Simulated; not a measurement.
# A two-dimensional sheet of PtSe₂: a line through a two-coordinate scan

Aim: follow the energy of a two-dimensional sheet of PtSe₂ (3 atoms in the cell) along one coordinate, thickness: height of Se3 above Se1, all heights scaled alike, with the other held at lattice constant a of the sheet (both vectors scaled alike) = 3.855 Å.

The COD entry's cell or inner coordinates are ideal or old and differ from later refinements, so a difference from it is no clean test against experiment.

Program: an electronic-structure code. Level of theory: DFT PBE+D3(BJ), scalar-relativistic, plane waves, PAW. These are calculated values, not measurements.

22 further runs of the same task are left out: 22 set aside as unsound or not needed. Runs told in other sessions of the task aren't counted.

## 1. Starting point

The structure is trigonal, space group P-3m1 (No. 164). The conventional cell has a = 3.855 Å, b = 3.855 Å, c = 31.121 Å, α = 90.00°, β = 90.00°, γ = 120.00°. Around Se (site symmetry 3m) lie 3 Pt at 2.56 Å. Pt (site symmetry -3m) has 6 Se at 2.56 Å in its first shell of neighbours.

Coordinates:

```
Se Pt
1.0
     3.85500    0.00000    0.00000
    -1.92750    3.33853    0.00000
     0.00000    0.00000   31.12129
Se Pt
2 1
Direct
  0.66667 0.33333 0.45966
  0.33333 0.66667 0.54034
  0.00000 0.00000 0.50000
```

This is the geometry of the first run shown, built on a cell relaxed beforehand with the same method.

## 2. The scan

Atoms count from 1 in the order of the input.

The lattice constant and the thickness of a sheet are varied, nothing relaxed.

- lattice constant a of the sheet (both vectors scaled alike): 7 values from 3.559 to 3.855 Å
- thickness: height of Se3 above Se1, all heights scaled alike: 7 values from 2.511 to 2.787 Å

Nothing else is relaxed. Points are written as (first, second).

## 3. Grid point (3.855 Å, 2.511 Å)

The sheet is isolated along c: the input cuts the Coulomb interaction between periodic copies.

Contents of input.yaml:

```yaml
crystal:
  lattice:
    - [3.855, 0.0, 0.0]
    - [-1.9275, 3.3385279316, 0.0]
    - [0.0, 0.0, 31.121290378]
  atoms:
    - { symbol: Se, position: [0.6666666667, 0.3333333333, 0.4596578424] }
    - { symbol: Pt, position: [0.0, 0.0, 0.5] }
    - { symbol: Se, position: [0.3333333333, 0.6666666667, 0.5403421576] }
  periodic: [true, true, false]
basis:
  ecutwfc: 420
kpoints:
  mp_grid: { grid: [9, 9, 1] }
hamiltonian:
  xc: pbe
  pseudopotentials: { kind: paw, paw: { folder: soft_1 } }
  dispersion: d3bj
scf:
  occupations: { method: gaussian, width: 0.02 }
output:
  forces: true
  stress: true
  eigenvalues: true
```

Command:

```sh
> dft run input.yaml --threads 1 --pin off --max-ram 3072MiB --backend cpu --events-out ev --progress --plain --runs-dir out
```

The log of the run:

```text
Warning: RAYON_NUM_THREADS=1 ignored (pool sized by the plan → 1); use --threads N
Engine: dft, aarch64-unknown-linux-gnu
Pseudopotentials: kind: paw
Pseudopotential: Se, paw, valence charge 16, recommended cutoff 420 eV (normal), <dir>
Pseudopotential: Pt, paw, valence charge 18, recommended cutoff 420 eV (normal), <dir>
Functional definition: PBE
  parameter kappa = 0.804
  parameter beta = 0.06672455060314922
  exchange = pbe_x(kappa = kappa, mu = beta*pi^2/3)
  correlation = pbe_c(beta = beta)
Crystal: 3 atoms, lattice volume = 400.532 Å³
Basis set: ecut = 420 eV, 7857 PW (Γ), exchange–correlation on 54×54×432 points (8 copies of the dense FFT grid, shifted against one another)
Bands: 30, of which v1, the nominal top of the filled ones, is band 25 counted from 1 (24 counted from 0)
Symmetry: 12 space group operations
Space group: P-3m1 (ITA 164), of the structure as read, at distance tolerance 7.4e-5 Å
k-points: 12 of 81
Non-local potential: Se, projectors of the file, l = 0: 2, l = 1: 2, l = 2: 3, l = 3: 1
Non-local potential: Pt, projectors of the file, l = 0: 3, l = 1: 2, l = 2: 2, l = 3: 1
PAW form: soft (Blöchl's): semilocal exchange-correlation on the pseudo side does not see the compensation charge
PAW one-centre angular grid: Se, 590 points (default); XC on 64 Gauss nodes
PAW one-centre angular grid: Pt, 590 points (default); XC on 64 Gauss nodes
Initial density: superposition of atomic densities (neutral atoms: chi_scale 0, normalization atom)
Initial wavefunctions: pseudopotential atomic-orbital guess
Functional: x = pbe(κ = 0.804, μ = 0.2195149727645171), c = pbe(β = 0.06672455060314922)
SCF iter   1: F=—  HF=-23465.672387 eV  |F-HF|=—  |Δ(HF+E_count)|=         —  Δρ=3.22e-2  dr2=4.72e0  ethr=3.10e-3  ⟨swp⟩=13.7  Hψ=2193  notcnv=0
preconditioner: auto → Resta (q_TF=auto, 1.929 Å⁻¹)  ε∞=1.9  [insulator: Δε(μ)=1.552 eV  Ē_g=9.033 eV  σ=0.020 eV  W_gap=1.00  n_scr=48 (ndim 8)  ℏωp=8.7 eV  f_vac=0.798  D(μ)=0.00/eV (n_scr^D=0)  ε∞_Penn≈1.9  vacuum switching on, ρ_ref=5.9e-3 e/Å³]
SCF iter   2: F=—  HF=-23465.623901 eV  |F-HF|=—  |Δ(HF+E_count)|=   4.85e-2  Δρ=2.23e-2  dr2=4.06e0  ethr=3.10e-3  ⟨swp⟩=4.4  Hψ=1021  notcnv=0  defer=12
SCF iter   3: F=—  HF=-23464.868014 eV  |F-HF|=—  |Δ(HF+E_count)|=   7.56e-1  Δρ=7.66e-3  dr2=9.67e-2  ethr=3.10e-3  ⟨swp⟩=3.1  Hψ=747  notcnv=0  defer=10
SCF iter   4: F=—  HF=-23464.851303 eV  |F-HF|=—  |Δ(HF+E_count)|=   1.67e-2  Δρ=7.86e-4  dr2=3.16e-3  ethr=1.93e-4  ⟨swp⟩=3.6  Hψ=768  notcnv=0  defer=12
SCF iter   5: F=—  HF=-23464.850694 eV  |F-HF|=—  |Δ(HF+E_count)|=   6.09e-4  Δρ=2.35e-4  dr2=1.46e-4  ethr=6.32e-6  ⟨swp⟩=3.8  Hψ=838  notcnv=0  defer=12
SCF iter   6: F=—  HF=-23464.850761 eV  |F-HF|=—  |Δ(HF+E_count)|=   6.70e-5  Δρ=5.23e-5  dr2=1.67e-5  ethr=2.92e-7  ⟨swp⟩=3.5  Hψ=815  notcnv=0  defer=12
SCF iter   7: F=—  HF=-23464.850855 eV  |F-HF|=—  |Δ(HF+E_count)|=   9.39e-5  Δρ=1.54e-5  dr2=1.38e-6  ethr=3.35e-8  ⟨swp⟩=2.9  Hψ=718  notcnv=0  defer=12
SCF iter   8: F=-23464.850856 eV  HF=-23464.850856 eV  |F-HF|=6.43e-8  |Δ(HF+E_count)|=   1.02e-6  Δρ=3.95e-6  dr2=3.97e-8  ethr=2.00e-10  ⟨swp⟩=17.2  Hψ=2356  notcnv=0
SCF 1 converged in 8 iterations: F = -23464.850856 eV  dr2 = 3.97e-8
SCF converged after 8 iterations
Free energy (F): -23464.850856 eV
Harris-Foulkes:  -23464.850856 eV  (|F-HF|=6.43e-8)
Internal energy: -23464.850856 eV  (E = F + TS)
E sigma→0 (E₀):  -23464.850856 eV
Fermi energy:    -5.091325 eV
--- Per-component energies (eV) ---
  E_band       = -1846.721945
  E_kinetic    = 813.524573
  E_local      = -121535.878115  (includes V_loc(G=0)·N_el)
  E_nonlocal   = -504.349639
  E_hartree    = 60262.515381
  E_xc         = -400.808003
  E_vxc        = -449.793665  (∫ρ·V_xc dr)
  E_paw        = -13744.538823  (= ΣΔE_a)
  E_vpaw       = -695.263006  (= ΣTr[D̂ρ^β])
  E_aug_tail   = 0.000364  (compensation charges beyond the density's cutoff)
  E_ewald      = 51645.517805
  E_disp       = -0.834399  (pairwise vdW)
  E_smearing   = -0.000000  (= −TS)
  E_closure    = -0.000000  (closes the sum)
  Σ components = -23464.850856   (vs F -23464.850856, Δ=0.00e0)
--- Forces (eV/Å), atoms counted from 1 ---
  atom   1  Se     0.00000000     0.00000000     0.11946184
  atom   2  Pt     0.00000000     0.00000000     0.00000000
  atom   3  Se    -0.00000000    -0.00000000    -0.11946184
  max |Σ_I F_I| component: 1.39e-17 eV/Å
--- 2D stress c σ (N/m, compression-positive) ---
       -3.632353       0.000000       0.000000
       -0.000000      -3.632353       0.000000
        0.000000       0.000000       0.000000
  P = ½ c Tr σ = -3.6324 N/m
--- Band table (eV; the first three rows and the last of 12) ---
  k-point 0: bands = ["-104.1564", "-58.3306", "-58.3306", "-58.1721", "-53.1176", "-53.1176", "-53.1163", "-53.1163", "-53.0778", "-53.0778", "-53.0751", "-53.0751", "-53.0619", "-53.0618", "-19.5261", "-17.7084", "-10.7350", "-10.7350", "-10.4204", "-8.4278", "-8.4278", "-6.8106", "-6.1853", "-5.9261", "-5.9261", "-2.9831", "-2.9831", "-1.3827 (-1.3827°)", "-0.5053", "-0.2233"]
  k-point 1: bands = ["-104.1564", "-58.3313", "-58.3308", "-58.1720", "-53.1176", "-53.1175", "-53.1164", "-53.1163", "-53.0777", "-53.0776", "-53.0754", "-53.0752", "-53.0619", "-53.0618", "-19.4094", "-17.7312", "-10.7194", "-10.6557", "-10.3164", "-8.6106", "-8.5204", "-7.2838", "-5.9801", "-5.9442", "-5.8983", "-3.6691", "-3.1412", "-0.9253 (-0.9253°)", "-0.2709", "0.2345"]
  k-point 2: bands = ["-104.1564", "-58.3330", "-58.3313", "-58.1719", "-53.1174", "-53.1172", "-53.1169", "-53.1164", "-53.0774", "-53.0771", "-53.0760", "-53.0753", "-53.0618", "-53.0618", "-19.0873", "-17.7938", "-10.6506", "-10.4557", "-10.1071", "-9.1991", "-8.6692", "-7.7840", "-6.1976", "-6.1856", "-5.7149", "-4.4714", "-3.3145", "-0.2397 (-0.2398°)", "-0.0708", "0.2328"]
  k-point 11: bands = ["-104.1563", "-58.3348", "-58.3348", "-58.1716", "-53.1175", "-53.1171", "-53.1171", "-53.1162", "-53.0781", "-53.0762", "-53.0762", "-53.0754", "-53.0617", "-53.0617", "-18.0255", "-18.0255", "-10.8755", "-10.3340", "-10.3340", "-9.0049", "-9.0049", "-8.1618", "-7.6967", "-6.7483", "-6.7483", "-3.9940", "-3.9940", "0.3188", "2.4244", "2.4244"]
  ° read free of the cell's end (the report's vacuum.weakly_bound_levels)
```

Run time: 11 s. Hardware: 1 thread of Arm Neoverse V1, shared host; peak memory 0.55 GiB.

From the log: gap on the mesh 1.24 eV; ionisation potential 5.71 eV; electron affinity 4.47 eV.

## 4. The run at (3.855 Å, 2.557 Å)

input.yaml, as its differences from that of step 3:

```diff
@@ -6,5 +6,5 @@
   atoms:
-    - { symbol: Se, position: [0.6666666667, 0.3333333333, 0.4596578424] }
+    - { symbol: Se, position: [0.6666666667, 0.3333333333, 0.4589187985] }
     - { symbol: Pt, position: [0.0, 0.0, 0.5] }
-    - { symbol: Se, position: [0.3333333333, 0.6666666667, 0.5403421576] }
+    - { symbol: Se, position: [0.3333333333, 0.6666666667, 0.5410812015] }
   periodic: [true, true, false]
```

Command:

```sh
> dft run input.yaml --threads 1 --pin off --max-ram 3072MiB --backend cpu --events-out ev --progress --plain --runs-dir out
```

The log of the run:

```text
Warning: RAYON_NUM_THREADS=1 ignored (pool sized by the plan → 1); use --threads N
[... 9 set-up lines as earlier in the session ...]
Crystal: 3 atoms, lattice volume = 400.532 Å³
Basis set: ecut = 420 eV, 7857 PW (Γ), exchange–correlation on 54×54×432 points (8 copies of the dense FFT grid, shifted against one another)
Bands: 30, of which v1, the nominal top of the filled ones, is band 25 counted from 1 (24 counted from 0)
[... 2 set-up lines as earlier in the session ...]
k-points: 12 of 81
[... 8 set-up lines as earlier in the session ...]
SCF iter   1: F=—  HF=-23465.660706 eV  |F-HF|=—  |Δ(HF+E_count)|=         —  Δρ=3.22e-2  dr2=4.75e0  ethr=3.10e-3  ⟨swp⟩=13.3  Hψ=2180  notcnv=0
preconditioner: auto → Resta (q_TF=auto, 1.929 Å⁻¹)  ε∞=1.9  [insulator: Δε(μ)=1.530 eV  Ē_g=8.964 eV  σ=0.020 eV  W_gap=1.00  n_scr=48 (ndim 8)  ℏωp=8.7 eV  f_vac=0.797  D(μ)=0.00/eV (n_scr^D=0)  ε∞_Penn≈1.9  vacuum switching on, ρ_ref=5.8e-3 e/Å³]
SCF iter   2: F=—  HF=-23465.630340 eV  |F-HF|=—  |Δ(HF+E_count)|=   3.04e-2  Δρ=2.26e-2  dr2=4.21e0  ethr=3.10e-3  ⟨swp⟩=4.4  Hψ=1027  notcnv=0  defer=12
SCF iter   3: F=—  HF=-23464.858009 eV  |F-HF|=—  |Δ(HF+E_count)|=   7.72e-1  Δρ=7.73e-3  dr2=9.86e-2  ethr=3.10e-3  ⟨swp⟩=3.2  Hψ=747  notcnv=0  defer=11
SCF iter   4: F=—  HF=-23464.840296 eV  |F-HF|=—  |Δ(HF+E_count)|=   1.77e-2  Δρ=7.61e-4  dr2=2.83e-3  ethr=1.97e-4  ⟨swp⟩=3.6  Hψ=784  notcnv=0  defer=12
SCF iter   5: F=—  HF=-23464.839765 eV  |F-HF|=—  |Δ(HF+E_count)|=   5.31e-4  Δρ=2.33e-4  dr2=1.41e-4  ethr=5.65e-6  ⟨swp⟩=3.8  Hψ=893  notcnv=0  defer=12
SCF iter   6: F=—  HF=-23464.839829 eV  |F-HF|=—  |Δ(HF+E_count)|=   6.37e-5  Δρ=5.39e-5  dr2=1.60e-5  ethr=2.83e-7  ⟨swp⟩=3.9  Hψ=788  notcnv=0  defer=12
SCF iter   7: F=—  HF=-23464.839933 eV  |F-HF|=—  |Δ(HF+E_count)|=   1.04e-4  Δρ=1.47e-5  dr2=1.30e-6  ethr=3.19e-8  ⟨swp⟩=2.8  Hψ=659  notcnv=0  defer=12
SCF iter   8: F=-23464.839934 eV  HF=-23464.839934 eV  |F-HF|=6.36e-8  |Δ(HF+E_count)|=   9.70e-7  Δρ=4.88e-6  dr2=6.02e-8  ethr=2.00e-10  ⟨swp⟩=16.8  Hψ=2488  notcnv=0
SCF 1 converged in 8 iterations: F = -23464.839934 eV  dr2 = 6.02e-8
SCF converged after 8 iterations
Free energy (F): -23464.839934 eV
Harris-Foulkes:  -23464.839934 eV  (|F-HF|=6.36e-8)
Internal energy: -23464.839934 eV  (E = F + TS)
E sigma→0 (E₀):  -23464.839934 eV
Fermi energy:    -5.110847 eV
--- Per-component energies (eV) ---
  E_band       = -1844.897725
  E_kinetic    = 812.787811
  E_local      = -121228.764148  (includes V_loc(G=0)·N_el)
  E_nonlocal   = -504.318159
  E_hartree    = 60110.019850
  E_xc         = -400.469900
  E_vxc        = -449.337706  (∫ρ·V_xc dr)
  E_paw        = -13744.550351  (= ΣΔE_a)
  E_vpaw       = -695.307954  (= ΣTr[D̂ρ^β])
  E_aug_tail   = 0.000364  (compensation charges beyond the density's cutoff)
  E_ewald      = 51491.285978
  E_disp       = -0.831380  (pairwise vdW)
  E_smearing   = -0.000000  (= −TS)
  E_closure    = -0.000000  (closes the sum)
  Σ components = -23464.839934   (vs F -23464.839934, Δ=0.00e0)
--- Forces (eV/Å), atoms counted from 1 ---
  atom   1  Se     0.00000000     0.00000000     0.35418020
  atom   2  Pt     0.00000000    -0.00000000     0.00000000
  atom   3  Se    -0.00000000    -0.00000000    -0.35418020
  max |Σ_I F_I| component: 2.31e-18 eV/Å
--- 2D stress c σ (N/m, compression-positive) ---
       -4.207661       0.000000       0.000000
        0.000000      -4.207661       0.000000
        0.000000       0.000000       0.000000
  P = ½ c Tr σ = -4.2077 N/m
--- Band table (eV; the first three rows and the last of 12) ---
  k-point 0: bands = ["-104.1162", "-58.2798", "-58.2798", "-58.1435", "-53.0994", "-53.0994", "-53.0982", "-53.0982", "-53.0620", "-53.0620", "-53.0596", "-53.0596", "-53.0471", "-53.0470", "-19.4225", "-17.7078", "-10.6063", "-10.6063", "-10.3862", "-8.3689", "-8.3689", "-6.8381", "-6.1895", "-5.8925", "-5.8925", "-3.0269", "-3.0269", "-1.4115 (-1.4115°)", "-0.4741", "-0.2414"]
  k-point 1: bands = ["-104.1161", "-58.2804", "-58.2799", "-58.1434", "-53.0993", "-53.0993", "-53.0983", "-53.0982", "-53.0619", "-53.0618", "-53.0598", "-53.0596", "-53.0471", "-53.0470", "-19.3082", "-17.7256", "-10.5985", "-10.5302", "-10.2804", "-8.5509", "-8.4592", "-7.2845", "-5.9904", "-5.9072", "-5.8858", "-3.7032", "-3.1809", "-0.9510 (-0.9510°)", "-0.2564", "0.2350"]
  k-point 2: bands = ["-104.1161", "-58.2821", "-58.2804", "-58.1433", "-53.0992", "-53.0990", "-53.0987", "-53.0982", "-53.0616", "-53.0614", "-53.0603", "-53.0598", "-53.0470", "-53.0470", "-18.9930", "-17.7752", "-10.5469", "-10.3408", "-10.0593", "-9.1500", "-8.6006", "-7.7599", "-6.1782", "-6.1364", "-5.7581", "-4.4796", "-3.3541", "-0.2329 (-0.2329°)", "-0.0909", "0.2479"]
  k-point 11: bands = ["-104.1161", "-58.2839", "-58.2839", "-58.1431", "-53.0992", "-53.0989", "-53.0989", "-53.0980", "-53.0622", "-53.0606", "-53.0606", "-53.0598", "-53.0469", "-53.0469", "-17.9679", "-17.9679", "-10.7703", "-10.2476", "-10.2476", "-8.9610", "-8.9610", "-8.1042", "-7.6978", "-6.7179", "-6.7179", "-4.0263", "-4.0263", "0.2257", "2.3869", "2.3869"]
  ° read free of the cell's end (the report's vacuum.weakly_bound_levels)
```

Run time: 11 s. Hardware: 1 thread of Arm Neoverse V1, shared host; peak memory 0.56 GiB.

Read from this run: gap on the mesh 1.26 eV; ionisation potential 5.74 eV; electron affinity 4.48 eV.

## 5. Changed: starting moments, spin_polarized true

Contents of input.yaml:

```yaml
crystal:
  lattice:
    - [3.855, 0.0, 0.0]
    - [-1.9275, 3.3385279316, 0.0]
    - [0.0, 0.0, 31.121290378]
  atoms:
    - { symbol: Se, position: [0.6666666667, 0.3333333333, 0.4589187985], spin: 0.5 }
    - { symbol: Pt, position: [0.0, 0.0, 0.5], spin: 0.5 }
    - { symbol: Se, position: [0.3333333333, 0.6666666667, 0.5410812015], spin: 4.0 }
  periodic: [true, true, false]
basis:
  ecutwfc: 420
kpoints:
  mp_grid: { grid: [9, 9, 1] }
hamiltonian:
  xc: pbe
  pseudopotentials: { kind: paw, paw: { folder: soft_1 } }
  dispersion: d3bj
scf:
  occupations: { method: gaussian, width: 0.02 }
output:
  forces: true
  eigenvalues: true
  stress: true
magnetization:
  spin_polarized: true
```

Command:

```sh
> dft run input.yaml --threads 1 --pin off --max-ram 3072MiB --backend cpu --events-out ev --progress --plain --runs-dir out
```

The log of the run, shortened:

```text
Warning: where an SCF of this run starts from atoms to list the orders of its open shells, Se (site 2, from 0) starts with 2.00 μB on its 4p shell, in the place of the 4.00 μB that the deck gives it: its open shells can hold no more by Hund's first rule. To start from spheres of the given [...]
Warning: RAYON_NUM_THREADS=1 ignored (pool sized by the plan → 1); use --threads N
[...]
[... 4 set-up lines as earlier in the session ...]
[...]
Crystal: 3 atoms, lattice volume = 400.532 Å³
[...]
WARN: the starting moments were not kept: the SCF closed with an absolute magnetisation of 6.9e-6 μB, where they sum to 5 μB in size (3 sites). That is at most 0.1 of that sum. Measured as dr2_m measures the in/out step, that magnetisation stands 3.4e-12 eV from none, at or under the [...]
Free energy (F): -23464.839934 eV
[...]
E sigma→0 (E₀):  -23464.839934 eV
Fermi energy:    -5.110889 eV
[...]
--- Forces (eV/Å), atoms counted from 1 ---
  atom   1  Se     0.00000000     0.00000000     0.35416436
  atom   2  Pt    -0.00000000     0.00000000    -0.00000477
  atom   3  Se    -0.00000000    -0.00000000    -0.35416518
[...]
--- 2D stress c σ (N/m, compression-positive) ---
       -4.207851       0.000000       0.000000
        0.000000      -4.207851       0.000000
        0.000000       0.000000       0.000000
  P = ½ c Tr σ = -4.2079 N/m
--- Band table (eV; the first three rows and the last of 24) ---
[...]
  ° read free of the cell's end (the report's vacuum.weakly_bound_levels)
  °? not known for the slab's own: over its row's bound_up_to_ev there, or no deeper under its free states than its continued_xc_part_ev in size
```

It took 47 s on 1 thread of Arm Neoverse V1, shared host; peak memory 0.68 GiB.

```tsv
run	ending	energy change	gap (eV)	force (eV/Å)	cycles	time
step 4	converged	0	1.26	0.35	8	11 s
variant	converged	0.0 meV/atom	1.26	0.35	12	47 s
```

With the changed spin polarisation the energy stays within 0.5 meV/atom: no moment survives, so both runs end on the same non-magnetic state.

[end of part 1 of 3]
